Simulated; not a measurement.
# Sb: element swaps in one structure

The structure type of Sb is kept and its elements are changed: Sb → Ta. Wanted are volume, gap and formation energy of each.

Computed with an electronic-structure code (DFT r2SCAN, scalar-relativistic, plane waves, PAW, unless a step's input says otherwise).

2 further runs of the same task are left out: 2 set aside as unsound or not needed. Runs told in other sessions of the task aren't counted.

### Step 1. The starting structure

The structure is cubic, space group Pm-3m (No. 221). The conventional cell has a = 3.088 Å, b = 3.088 Å, c = 3.088 Å, α = 90.00°, β = 90.00°, γ = 90.00°. Sb (site symmetry m-3m) is surrounded by 6 Sb at 3.09 Å.

As a file:

```
Sb
1.0
     3.08753    0.00000    0.00000
     0.00000    3.08753    0.00000
     0.00000    0.00000    3.08753
Sb
1
Direct
  0.00000 0.00000 0.00000
```

It is the result of an earlier relaxation at this level (volume 29.43 Å³/atom; gap on the mesh: none (metal)).

### Step 2. Swap Sb → Ta

The start of Ta: fractional positions of relaxed Sb, cell scaled by 1.149, a guess from tabulated radii.

### Step 3. Probe: one point at the start (Ta)

Input file input.yaml:

```yaml
crystal:
  lattice:
    - [3.5462073854, 0.0, 0.0]
    - [0.0, 3.5462073854, 0.0]
    - [0.0, 0.0, 3.5462073854]
  atoms:
    - { symbol: Ta, position: [0.0, 0.0, 0.0] }
basis:
  ecutwfc: 500
kpoints:
  mp_grid: { grid: [6, 6, 6] }
hamiltonian:
  xc: r2scan
scf:
  occupations: { method: gaussian, width: 0.1 }
output:
  forces: true
  stress: true
  eigenvalues: true
```

Started as:

```bash
dft run input.yaml --threads 1 --pin off --max-ram 2560MiB --backend cpu --events-out ev --progress --plain --runs-dir out
```

Output (excerpt; [...] marks lines left out):

```text
Warning: RAYON_NUM_THREADS=1 ignored (pool sized by the plan → 1); use --threads N
[...]
Pseudopotentials: kind: paw
Pseudopotential: Ta, paw, valence charge 13, recommended cutoff 500 eV (meta_gga), Ta.paw
Functional definition: r2SCAN
[...]
Crystal: 1 atoms, lattice volume = 44.596 Å³
Basis set: ecut = 500 eV, 1141 PW (Γ), exchange–correlation on 108×108×108 points (64 copies of the dense FFT grid, shifted against one another)
Bands: 11, of which v1, the nominal top of the filled ones, is band 7 counted from 1 (6 counted from 0)
Symmetry: 48 space group operations
Space group: Pm-3m (ITA 221), of the structure as read, at distance tolerance 3.5e-5 Å
k-points: 20 of 216
[...]
SCF iter   1: F=—  HF=-9939.611767 eV  |F-HF|=—  |Δ(HF+E_count)|=         —  Δρ=7.03e-3  dr2=8.73e-3  dr2_τ=1.26e-2  ethr=1.77e-3  ⟨swp⟩=5.3  Hψ=1320  notcnv=0
[...]
SCF iter   7: F=-9939.632986 eV  HF=-9939.632986 eV  |F-HF|=7.06e-10  |Δ(HF+E_count)|=   2.24e-7  Δρ=9.76e-6  dr2=4.51e-8  dr2_τ=1.98e-9  ethr=7.69e-10  ⟨swp⟩=6.5  Hψ=1059  notcnv=0
[...]
SCF converged after 7 iterations
Free energy (F): -9939.632986 eV
[...]
E sigma→0 (E₀):  -9939.628624 eV
Entropy (-TS):   -0.008723 eV (-8.723 meV/atom)
Fermi energy:    5.410951 eV
[...]
--- Forces (eV/Å), atoms counted from 1 ---
  atom   1  Ta    -0.00000000    -0.00000000     0.00000000
[...]
--- Stress (GPa, compression-positive) ---
      -23.895565       0.000000       0.000000
        0.000000     -23.895565       0.000000
        0.000000       0.000000     -23.895565
  P = ⅓ Tr σ = -23.8956 GPa (-238.956 kbar)
--- Band table (eV; the first three rows and the last of 20) ---
  k-point 0: bands = ["-65.5139", "-31.1410", "-31.1410", "-31.1410", "0.5878", "4.2683", "4.2683", "7.8751", "7.8751", "7.8751", "14.6823"]
[...]
```

It took 0.89 s on 1 thread of AMD EPYC 9R45 (Zen 5), shared host; peak memory 0.38 GiB.

The probe gives pressure -23.9 GPa, largest force 0.00 eV/Å, gap on this mesh none (metal). Stress or forces are large, so a loose relaxation on a coarse mesh comes first.

### Step 4. A loose first relaxation (Ta)

input.yaml, as its differences from that of step 3:

```diff
@@ -19 +19,6 @@
   eigenvalues: true
+relax:
+  adjacent_minimum: "off"
+  f_tol: 0.05
+  max_steps: 60
+  cell: { stress_tol: 0.5 }
```

Started as:

```bash
dft run input.yaml --threads 1 --pin off --max-ram 2560MiB --backend cpu --events-out ev --progress --plain --runs-dir out
```

Output:

```text
Warning: RAYON_NUM_THREADS=1 ignored (pool sized by the plan → 1); use --threads N
Engine: dft, x86_64-unknown-linux-gnu
[... 3 set-up lines as earlier in the session ...]
  parameter k0 = 0.174
  parameter k1 = 0.065
  parameter a1 = 4.9479
  exchange = r2scan_x(k0 = k0, k1 = k1, a1 = a1)
  correlation = r2scan_c
Crystal: 1 atoms, lattice volume = 44.596 Å³
Basis set: ecut = 500 eV, 1141 PW (Γ), exchange–correlation on 108×108×108 points (64 copies of the dense FFT grid, shifted against one another)
Bands: 11, of which v1, the nominal top of the filled ones, is band 7 counted from 1 (6 counted from 0)
[... 2 set-up lines as earlier in the session ...]
k-points: 20 of 216
Non-local potential: Ta, projectors of the file, l = 0: 3, l = 1: 2, l = 2: 2, l = 3: 1
PAW form: soft (Blöchl's): semilocal exchange-correlation on the pseudo side does not see the compensation charge
PAW frozen core: Ta, regenerated for the run's functional (the file was generated under x = pbe(κ = 0.804, μ = 0.2195149727645171), c = pbe(β = 0.06672455060314922))
PAW one-centre angular grid: Ta, 590 points (default); XC on 160 Gauss nodes
Initial density: superposition of atomic densities (neutral atoms: chi_scale 0, normalization atom), corrected by the library's trained network
Initial wavefunctions: pseudopotential atomic-orbital guess
Functional: x = r2scan, c = r2scan; τ floored in thin density (d = 2e-4 eV/Å³)
SCF iter   1: F=—  HF=-9939.611767 eV  |F-HF|=—  |Δ(HF+E_count)|=         —  Δρ=7.03e-3  dr2=8.73e-3  dr2_τ=1.26e-2  ethr=1.77e-3  ⟨swp⟩=5.3  Hψ=1320  notcnv=0
preconditioner: auto → none  [metal: Δε(μ)=0.080 eV  Ē_g=3.398 eV  σ=0.100 eV  W_gap=0.43  n_scr=6 (ndim 8)  ℏωp=12.4 eV  f_vac=0.000  D(μ)=1.82/eV (n_scr^D=18)  sad-step TF]
SCF iter   2: F=—  HF=-9939.629998 eV  |F-HF|=—  |Δ(HF+E_count)|=   1.82e-2  Δρ=4.65e-3  dr2=3.27e-3  dr2_τ=2.75e-4  ethr=6.72e-5  ⟨swp⟩=2.2  Hψ=522  notcnv=0  defer=6
SCF iter   3: F=—  HF=-9939.633701 eV  |F-HF|=—  |Δ(HF+E_count)|=   3.70e-3  Δρ=1.69e-3  dr2=2.53e-3  dr2_τ=2.98e-4  ethr=2.51e-5  ⟨swp⟩=2.0  Hψ=323  notcnv=0  defer=6
SCF iter   4: F=—  HF=-9939.632961 eV  |F-HF|=—  |Δ(HF+E_count)|=   7.40e-4  Δρ=6.40e-4  dr2=2.26e-4  dr2_τ=1.01e-5  ethr=1.94e-5  ⟨swp⟩=2.1  Hψ=260  notcnv=0  defer=6
SCF iter   5: F=—  HF=-9939.632976 eV  |F-HF|=—  |Δ(HF+E_count)|=   1.50e-5  Δρ=2.71e-4  dr2=4.07e-5  dr2_τ=1.08e-6  ethr=1.74e-6  ⟨swp⟩=1.9  Hψ=243  notcnv=0  defer=6
SCF iter   6: F=—  HF=-9939.632986 eV  |F-HF|=—  |Δ(HF+E_count)|=   1.00e-5  Δρ=2.65e-5  dr2=2.60e-7  dr2_τ=9.18e-9  ethr=3.13e-7  ⟨swp⟩=2.0  Hψ=265  notcnv=0  defer=6
SCF iter   7: F=-9939.632986 eV  HF=-9939.632986 eV  |F-HF|=7.06e-10  |Δ(HF+E_count)|=   2.24e-7  Δρ=9.76e-6  dr2=4.51e-8  dr2_τ=1.98e-9  ethr=7.69e-10  ⟨swp⟩=6.5  Hψ=1059  notcnv=0
SCF 1 converged in 7 iterations: F = -9939.632986 eV  dr2 = 4.51e-8
relax step   1: F+E_penalty+E_count = -9939.63298577 eV  Δ(F+E_penalty+E_count) = +0.000e0 eV  max|allowed force component| = 0.000e0 eV/Å  Δτ_max = 0.0000 Å  P = -23.896 GPa  Ω = 44.596 Å³  (7 SCF iters, dr2 threshold 1.00e-7 eV, accepted)
Crystal: 1 atoms, lattice volume = 38.386 Å³
Basis set: ecut = 500 eV, 949 PW (Γ), exchange–correlation on 108×108×108 points (64 copies of the dense FFT grid, shifted against one another)
Initial density: handed on by an earlier stage of this run
Initial wavefunctions: those handed on with the density
iter 1 solved again at ethr=5.01e-6 eV; its pass at ethr=3.10e-3 eV (dr2=6.51e-4 eV) is discarded
SCF iter   1: F=—  HF=-9940.262333 eV  |F-HF|=—  |Δ(HF+E_count)|=         —  Δρ=2.81e-3  dr2=6.98e-4  dr2_τ=1.84e-1  ethr=5.01e-6  ⟨swp⟩=2.0  Hψ=1732  notcnv=0
preconditioner: auto → none  [insulator: Δε(μ)=0.202 eV  Ē_g=4.047 eV  σ=0.100 eV  W_gap=0.70  n_scr=6 (ndim 8)  ℏωp=13.4 eV  f_vac=0.000  D(μ)=2.29/eV (n_scr^D=26)  ε∞_Penn≈12.0]
SCF iter   2: F=—  HF=-9940.613028 eV  |F-HF|=—  |Δ(HF+E_count)|=   3.51e-1  Δρ=3.25e-3  dr2=2.30e-3  dr2_τ=3.25e-4  ethr=5.01e-6  ⟨swp⟩=3.6  Hψ=541  notcnv=0  recentre
SCF iter   3: F=—  HF=-9940.613763 eV  |F-HF|=—  |Δ(HF+E_count)|=   7.34e-4  Δρ=3.12e-3  dr2=2.01e-3  dr2_τ=2.32e-4  ethr=5.01e-6  ⟨swp⟩=1.1  Hψ=221  notcnv=0
SCF iter   4: F=—  HF=-9940.614586 eV  |F-HF|=—  |Δ(HF+E_count)|=   8.24e-4  Δρ=3.01e-3  dr2=1.88e-3  dr2_τ=1.63e-4  ethr=5.01e-6  ⟨swp⟩=1.9  Hψ=247  notcnv=0
SCF iter   5: F=—  HF=-9940.614554 eV  |F-HF|=—  |Δ(HF+E_count)|=   3.18e-5  Δρ=2.99e-3  dr2=1.72e-3  dr2_τ=1.57e-4  ethr=5.01e-6  ⟨swp⟩=1.0  Hψ=220  notcnv=0
SCF iter   6: F=—  HF=-9940.614647 eV  |F-HF|=—  |Δ(HF+E_count)|=   9.25e-5  Δρ=2.90e-3  dr2=1.64e-3  dr2_τ=1.50e-4  ethr=5.01e-6  ⟨swp⟩=1.0  Hψ=220  notcnv=0
SCF iter   7: F=—  HF=-9940.614706 eV  |F-HF|=—  |Δ(HF+E_count)|=   5.87e-5  Δρ=2.83e-3  dr2=1.57e-3  dr2_τ=1.43e-4  ethr=5.01e-6  ⟨swp⟩=1.0  Hψ=220  notcnv=0
SCF iter   8: F=—  HF=-9940.614707 eV  |F-HF|=—  |Δ(HF+E_count)|=   1.48e-6  Δρ=2.83e-3  dr2=1.57e-3  dr2_τ=1.43e-4  ethr=5.01e-6  ⟨swp⟩=1.0  Hψ=220  notcnv=0
SCF iter   9: F=—  HF=-9940.614626 eV  |F-HF|=—  |Δ(HF+E_count)|=   8.09e-5  Δρ=2.90e-3  dr2=1.65e-3  dr2_τ=1.50e-4  ethr=5.01e-6  ⟨swp⟩=1.0  Hψ=220  notcnv=0
SCF iter  10: F=—  HF=-9940.614776 eV  |F-HF|=—  |Δ(HF+E_count)|=   1.50e-4  Δρ=2.83e-3  dr2=1.58e-3  dr2_τ=1.43e-4  ethr=5.01e-6  ⟨swp⟩=1.0  Hψ=220  notcnv=0
SCF iter  11: F=—  HF=-9940.615356 eV  |F-HF|=—  |Δ(HF+E_count)|=   5.80e-4  Δρ=2.76e-3  dr2=1.44e-3  dr2_τ=7.79e-5  ethr=5.01e-6  ⟨swp⟩=1.0  Hψ=220  notcnv=0
SCF iter  12: F=—  HF=-9940.615370 eV  |F-HF|=—  |Δ(HF+E_count)|=   1.39e-5  Δρ=2.20e-3  dr2=8.28e-4  dr2_τ=9.17e-5  ethr=5.01e-6  ⟨swp⟩=2.0  Hψ=250  notcnv=0
SCF iter  13: F=—  HF=-9940.616029 eV  |F-HF|=—  |Δ(HF+E_count)|=   6.59e-4  Δρ=9.12e-4  dr2=1.60e-4  dr2_τ=1.35e-5  ethr=5.01e-6  ⟨swp⟩=2.1  Hψ=278  notcnv=0
SCF iter  14: F=—  HF=-9940.616127 eV  |F-HF|=—  |Δ(HF+E_count)|=   9.76e-5  Δρ=3.49e-4  dr2=2.62e-5  dr2_τ=2.17e-6  ethr=1.23e-6  ⟨swp⟩=3.0  Hψ=352  notcnv=0
SCF iter  15: F=—  HF=-9940.616240 eV  |F-HF|=—  |Δ(HF+E_count)|=   1.13e-4  Δρ=2.41e-4  dr2=9.58e-6  dr2_τ=8.96e-7  ethr=2.02e-7  ⟨swp⟩=2.0  Hψ=272  notcnv=0
SCF iter  16: F=—  HF=-9940.616329 eV  |F-HF|=—  |Δ(HF+E_count)|=   8.93e-5  Δρ=8.12e-5  dr2=1.71e-6  dr2_τ=7.96e-8  ethr=7.37e-8  ⟨swp⟩=2.5  Hψ=291  notcnv=0
SCF iter  17: F=-9940.616338 eV  HF=-9940.616338 eV  |F-HF|=1.08e-7  |Δ(HF+E_count)|=   8.97e-6  Δρ=1.03e-5  dr2=2.11e-8  dr2_τ=1.98e-9  ethr=7.69e-10  ⟨swp⟩=4.2  Hψ=1178  notcnv=0
SCF 2 converged in 17 iterations: F = -9940.616338 eV  dr2 = 2.11e-8
relax step   2: F+E_penalty+E_count = -9940.61633835 eV  Δ(F+E_penalty+E_count) = -9.834e-1 eV  max|allowed force component| = 0.000e0 eV/Å  Δτ_max = 0.0000 Å  P = -26.658 GPa  Ω = 38.386 Å³  energy of the carried Pulay correction = +8.735e-4 eV  (17 SCF iters, dr2 threshold 1.00e-7 eV, accepted)
Crystal: 1 atoms, lattice volume = 32.782 Å³
Basis set: ecut = 500 eV, 847 PW (Γ), exchange–correlation on 108×108×108 points (64 copies of the dense FFT grid, shifted against one another)
iter 1 solved again at ethr=9.26e-6 eV; its pass at ethr=3.10e-3 eV (dr2=1.20e-3 eV) is discarded
SCF iter   1: F=—  HF=-9941.211570 eV  |F-HF|=—  |Δ(HF+E_count)|=         —  Δρ=3.29e-3  dr2=9.89e-4  dr2_τ=2.13e-1  ethr=9.26e-6  ⟨swp⟩=2.1  Hψ=1733  notcnv=0
preconditioner: auto → none  [insulator: Δε(μ)=0.157 eV  Ē_g=4.782 eV  σ=0.100 eV  W_gap=0.66  n_scr=6 (ndim 8)  ℏωp=14.5 eV  f_vac=0.000  D(μ)=2.48/eV (n_scr^D=26)  ε∞_Penn≈10.2]
SCF iter   2: F=—  HF=-9941.570210 eV  |F-HF|=—  |Δ(HF+E_count)|=   3.59e-1  Δρ=3.36e-3  dr2=1.84e-3  dr2_τ=3.42e-4  ethr=7.61e-6  ⟨swp⟩=3.2  Hψ=506  notcnv=0
SCF iter   3: F=—  HF=-9941.572867 eV  |F-HF|=—  |Δ(HF+E_count)|=   2.66e-3  Δρ=1.71e-3  dr2=4.52e-4  dr2_τ=5.44e-5  ethr=7.61e-6  ⟨swp⟩=2.4  Hψ=319  notcnv=0
SCF iter   4: F=—  HF=-9941.573486 eV  |F-HF|=—  |Δ(HF+E_count)|=   6.19e-4  Δρ=3.80e-4  dr2=3.69e-5  dr2_τ=1.03e-5  ethr=3.48e-6  ⟨swp⟩=2.9  Hψ=351  notcnv=0
SCF iter   5: F=—  HF=-9941.573494 eV  |F-HF|=—  |Δ(HF+E_count)|=   8.18e-6  Δρ=7.75e-5  dr2=1.09e-6  dr2_τ=1.00e-7  ethr=2.84e-7  ⟨swp⟩=2.4  Hψ=303  notcnv=0
SCF iter   6: F=-9941.573499 eV  HF=-9941.573498 eV  |F-HF|=1.56e-7  |Δ(HF+E_count)|=   4.24e-6  Δρ=1.74e-5  dr2=5.53e-8  dr2_τ=8.12e-9  ethr=7.69e-10  ⟨swp⟩=4.0  Hψ=1185  notcnv=0
SCF 3 converged in 6 iterations: F = -9941.573499 eV  dr2 = 5.53e-8
relax step   3: F+E_penalty+E_count = -9941.57349863 eV  Δ(F+E_penalty+E_count) = -9.572e-1 eV  max|allowed force component| = 0.000e0 eV/Å  Δτ_max = 0.0000 Å  P = -27.595 GPa  Ω = 32.782 Å³  energy of the carried Pulay correction = +1.783e-3 eV  (6 SCF iters, dr2 threshold 1.00e-7 eV, accepted)
[... 13 lines left out ...]
relax step   4: F+E_penalty+E_count = -9942.40984985 eV  Δ(F+E_penalty+E_count) = -8.364e-1 eV  max|allowed force component| = 0.000e0 eV/Å  Δτ_max = 0.0000 Å  P = -24.763 GPa  Ω = 27.751 Å³  energy of the carried Pulay correction = +2.719e-3 eV  (8 SCF iters, dr2 threshold 1.00e-7 eV, accepted)
[... 11 lines left out ...]
relax step   5: F+E_penalty+E_count = -9942.99633276 eV  Δ(F+E_penalty+E_count) = -5.865e-1 eV  max|allowed force component| = 0.000e0 eV/Å  Δτ_max = 0.0000 Å  P = -15.282 GPa  Ω = 23.264 Å³  energy of the carried Pulay correction = +3.669e-3 eV  (6 SCF iters, dr2 threshold 1.00e-7 eV, accepted)
[... 11 lines left out ...]
relax step   6: F+E_penalty+E_count = -9943.10850119 eV  Δ(F+E_penalty+E_count) = -1.122e-1 eV  max|allowed force component| = 0.000e0 eV/Å  Δτ_max = 0.0000 Å  P = +10.508 GPa  Ω = 19.288 Å³  energy of the carried Pulay correction = +4.613e-3 eV  (6 SCF iters, dr2 threshold 1.00e-7 eV, accepted)
[... 10 lines left out ...]
relax step   7: F+E_penalty+E_count = -9943.14531962 eV  Δ(F+E_penalty+E_count) = -3.682e-2 eV  max|allowed force component| = 0.000e0 eV/Å  Δτ_max = 0.0000 Å  P = +0.576 GPa  Ω = 20.405 Å³  energy of the carried Pulay correction = +4.337e-3 eV  (5 SCF iters, dr2 threshold 1.00e-7 eV, accepted)
[... 7 lines left out ...]
relax step   8: F+E_penalty+E_count = -9943.14543624 eV  Δ(F+E_penalty+E_count) = -1.166e-4 eV  max|allowed force component| = 0.000e0 eV/Å  Δτ_max = 0.0000 Å  P = +0.002 GPa  Ω = 20.480 Å³  energy of the carried Pulay correction = +4.319e-3 eV  (3 SCF iters, dr2 threshold 1.00e-7 eV, accepted)
Basis set: ecut = 500 eV, 485 PW (Γ), exchange–correlation on 80×80×80 points (64 copies of the dense FFT grid, shifted against one another)
Initial wavefunctions: pseudopotential atomic-orbital guess (no wavefunctions were taken with the density)
iter 1 solved again at ethr=1.39e-7 eV; its pass at ethr=3.10e-3 eV (dr2=1.81e-5 eV) is discarded
SCF iter   1: F=—  HF=-9943.142310 eV  |F-HF|=—  |Δ(HF+E_count)|=         —  Δρ=1.03e-3  dr2=1.74e-5  dr2_τ=3.06e-4  ethr=1.39e-7  ⟨swp⟩=2.6  Hψ=1913  notcnv=0
preconditioner: auto → none  [metal: Δε(μ)=0.083 eV  Ē_g=7.718 eV  σ=0.100 eV  W_gap=0.44  n_scr=6 (ndim 8)  ℏωp=18.3 eV  f_vac=0.000  D(μ)=2.61/eV (n_scr^D=32)]
SCF iter   2: F=—  HF=-9943.142348 eV  |F-HF|=—  |Δ(HF+E_count)|=   3.83e-5  Δρ=5.10e-4  dr2=4.37e-6  dr2_τ=9.16e-6  ethr=1.34e-7  ⟨swp⟩=1.5  Hψ=266  notcnv=0
SCF iter   3: F=—  HF=-9943.142355 eV  |F-HF|=—  |Δ(HF+E_count)|=   7.47e-6  Δρ=3.86e-5  dr2=3.11e-7  dr2_τ=7.78e-8  ethr=3.36e-8  ⟨swp⟩=2.2  Hψ=355  notcnv=0
SCF iter   4: F=—  HF=-9943.142355 eV  |F-HF|=—  |Δ(HF+E_count)|=   6.92e-7  Δρ=1.12e-5  dr2=1.64e-8  dr2_τ=3.67e-9  ethr=2.39e-9  ⟨swp⟩=2.7  Hψ=321  notcnv=0
SCF iter   5: F=-9943.142355 eV  HF=-9943.142355 eV  |F-HF|=4.06e-10  |Δ(HF+E_count)|=   8.25e-9  Δρ=2.51e-6  dr2=5.36e-10  dr2_τ=1.72e-10  ethr=7.69e-12  ⟨swp⟩=3.0  Hψ=869  notcnv=0
SCF 9 converged in 5 iterations: F = -9943.142355 eV  dr2 = 5.36e-10
relax step   9: F+E_penalty+E_count = -9943.14235473 eV  Δ(F+E_penalty+E_count) = +3.082e-3 eV  max|allowed force component| = 0.000e0 eV/Å  Δτ_max = 0.0000 Å  P = -0.015 GPa  Ω = 20.480 Å³  stress off target by 1.54e-2 GPa  SCF on the basis re-selected at this cell (its energy is not comparable with the rows above)  (5 SCF iters)
basis re-selected at this cell: Δ(F+E_penalty+E_count) = +3.082e-3 eV, ΔP = -0.018 GPa vs the last step (what re-selecting the basis moved, of the pressure what is left beyond the Pulay correction that the steps carried, after the strain that the cell walked since its last selection, with what the two solves' SCF thresholds leave and, on support functions, any second-order correction that the steps lacked; it is no measure of the basis error at this ecutwfc). The dense FFT grid was sized anew with the basis: this SCF ran on 20×20×20 points, the steps before it on 27×27×27, so part of this shift can come from that change (see relax.cell in the input reference). This SCF's stress stands 1.54e-2 GPa from its target on what of the cell is left free (relax.cell.stress_tol is 5.00e-1 GPa) and its largest allowed force component is 0.00e0 eV/Å (relax.f_tol is 5.00e-2 eV/Å): within both
SCF converged after 5 iterations
Free energy (F): -9943.142355 eV
Harris-Foulkes:  -9943.142355 eV  (|F-HF|=4.06e-10)
Internal energy: -9943.129310 eV  (E = F + TS)
E sigma→0 (E₀):  -9943.135832 eV
Entropy (-TS):   -0.013045 eV (-13.045 meV/atom)
Fermi energy:    15.727724 eV
--- Per-component energies (eV) ---
  E_band       = -150.450405
  E_kinetic    = 365.897890
  E_local      = -669.949114  (includes V_loc(G=0)·N_el)
  E_nonlocal   = 16.423138
  E_hartree    = 233.555141
  E_xc         = -203.418088
  E_vxc        = -220.931600  (∫ρ·V_xc dr)
  E_paw        = -8423.047535  (= ΣΔE_a)
  E_vpaw       = -120.375149  (= ΣTr[D̂ρ^β])
  E_aug_tail   = 0.000086  (compensation charges beyond the density's cutoff)
  E_vtau       = 11.373664  (kinetic-family band-sum trace: ∫τ·v_τ [+ j·A + Jᵃ·Aᵃ] dr)
  E_ewald      = -1261.834548
  E_core_change = -0.756280  (= ΣΔE_core)
  E_smearing   = -0.013045  (= −TS)
  E_closure    = -0.000000  (closes the sum)
  Σ components = -9943.142355   (vs F -9943.142355, Δ=0.00e0)
--- Forces (eV/Å), atoms counted from 1 ---
  atom   1  Ta    -0.00000000     0.00000000     0.00000000
  max |Σ_I F_I| component: 6.16e-33 eV/Å
--- Stress (GPa, compression-positive) ---
       -0.015401      -0.000000       0.000000
       -0.000000      -0.015401       0.000000
        0.000000       0.000000      -0.015401
  P = ⅓ Tr σ = -0.0154 GPa (-0.154 kbar)
--- Band table (eV; the first three rows and the last of 20) ---
  k-point 0: bands = ["-53.1501", "-18.4358", "-18.4358", "-18.4358", "8.3367", "13.1604", "13.1604", "22.6229", "22.6229", "22.6229", "31.2685"]
  k-point 1: bands = ["-53.1258", "-18.7787", "-18.4079", "-18.4079", "9.1567", "13.3908", "14.0226", "21.3195", "21.3195", "22.7206", "28.1341"]
  k-point 2: bands = ["-53.0770", "-19.4214", "-18.3513", "-18.3513", "10.9186", "13.8970", "15.6275", "19.4793", "19.4793", "22.9222", "25.7833"]
  k-point 19: bands = ["-52.8647", "-19.3847", "-19.3847", "-19.3847", "13.7126", "13.7126", "13.7126", "23.8158", "25.2568", "25.2568", "27.9923"]
--- Relaxed structure (8 steps of the walk, 8 accepted, 1 SCFs on fresh bases) ---
  F+E_penalty+E_count = -9943.14235473 eV   max|allowed force component| = 0.000e0 eV/Å   (the final SCF, on the basis selected at the relaxed cell)
  cell:  # Å, volume = 20.4801 Å³
    - [2.7359677085973373, -1.2839532962581566e-33, 2.9450678732921487e-33]
    - [1.1555579666323419e-33, 2.7359677085973373, 2.5679065925163143e-34]
    - [1.661114577033991e-33, 0.0, 2.7359677085973373]
  atoms:
    - { symbol: Ta, position: [0.0, 0.0, 0.0] }
```

Run time: 7.1 s. Hardware: 1 thread of AMD EPYC 9R45 (Zen 5), shared host; peak memory 0.43 GiB.

Step by step:

| step | energy from step 1 (eV/cell) | largest force component (eV/Å) | pressure (GPa) | volume (Å³) |
| --- | --- | --- | --- | --- |
| 1 | 0.0000 | 0.0000 | -23.90 | 44.60 |
| 2 | -0.9834 | 0.0000 | -26.66 | 38.39 |
| 3 | -1.9405 | 0.0000 | -27.59 | 32.78 |
| 4 | -2.7769 | 0.0000 | -24.76 | 27.75 |
| 5 | -3.3633 | 0.0000 | -15.28 | 23.26 |
| 6 | -3.4755 | 0.0000 | 10.51 | 19.29 |
| 7 | -3.5123 | 0.0000 | 0.58 | 20.41 |
| 8 | -3.5125 | 0.0000 | 0.00 | 20.48 |
| 9 | -3.5094 | 0.0000 | -0.02 | 20.48 |

Step 1 is the start. Step 9 repeats the geometry before it on a plane-wave basis chosen anew for that cell, so its energy need not be comparable with the rows above.

|  | before | after | change |
| --- | --- | --- | --- |
| a (Å) | 3.546 | 2.736 | -22.8 % |
| b (Å) | 3.546 | 2.736 | -22.8 % |
| c (Å) | 3.546 | 2.736 | -22.8 % |
| volume (Å³/atom) | 44.60 | 20.48 | -54.1 % |
| shortest distance (Å) | 3.546 | 2.736 | -22.8 % |
| space group (0.01 Å) | Pm-3m | Pm-3m | same |

The run keeps the 48 symmetry operations of the start, so it could not have lowered the symmetry.

(Continued in part 2 of 2.)
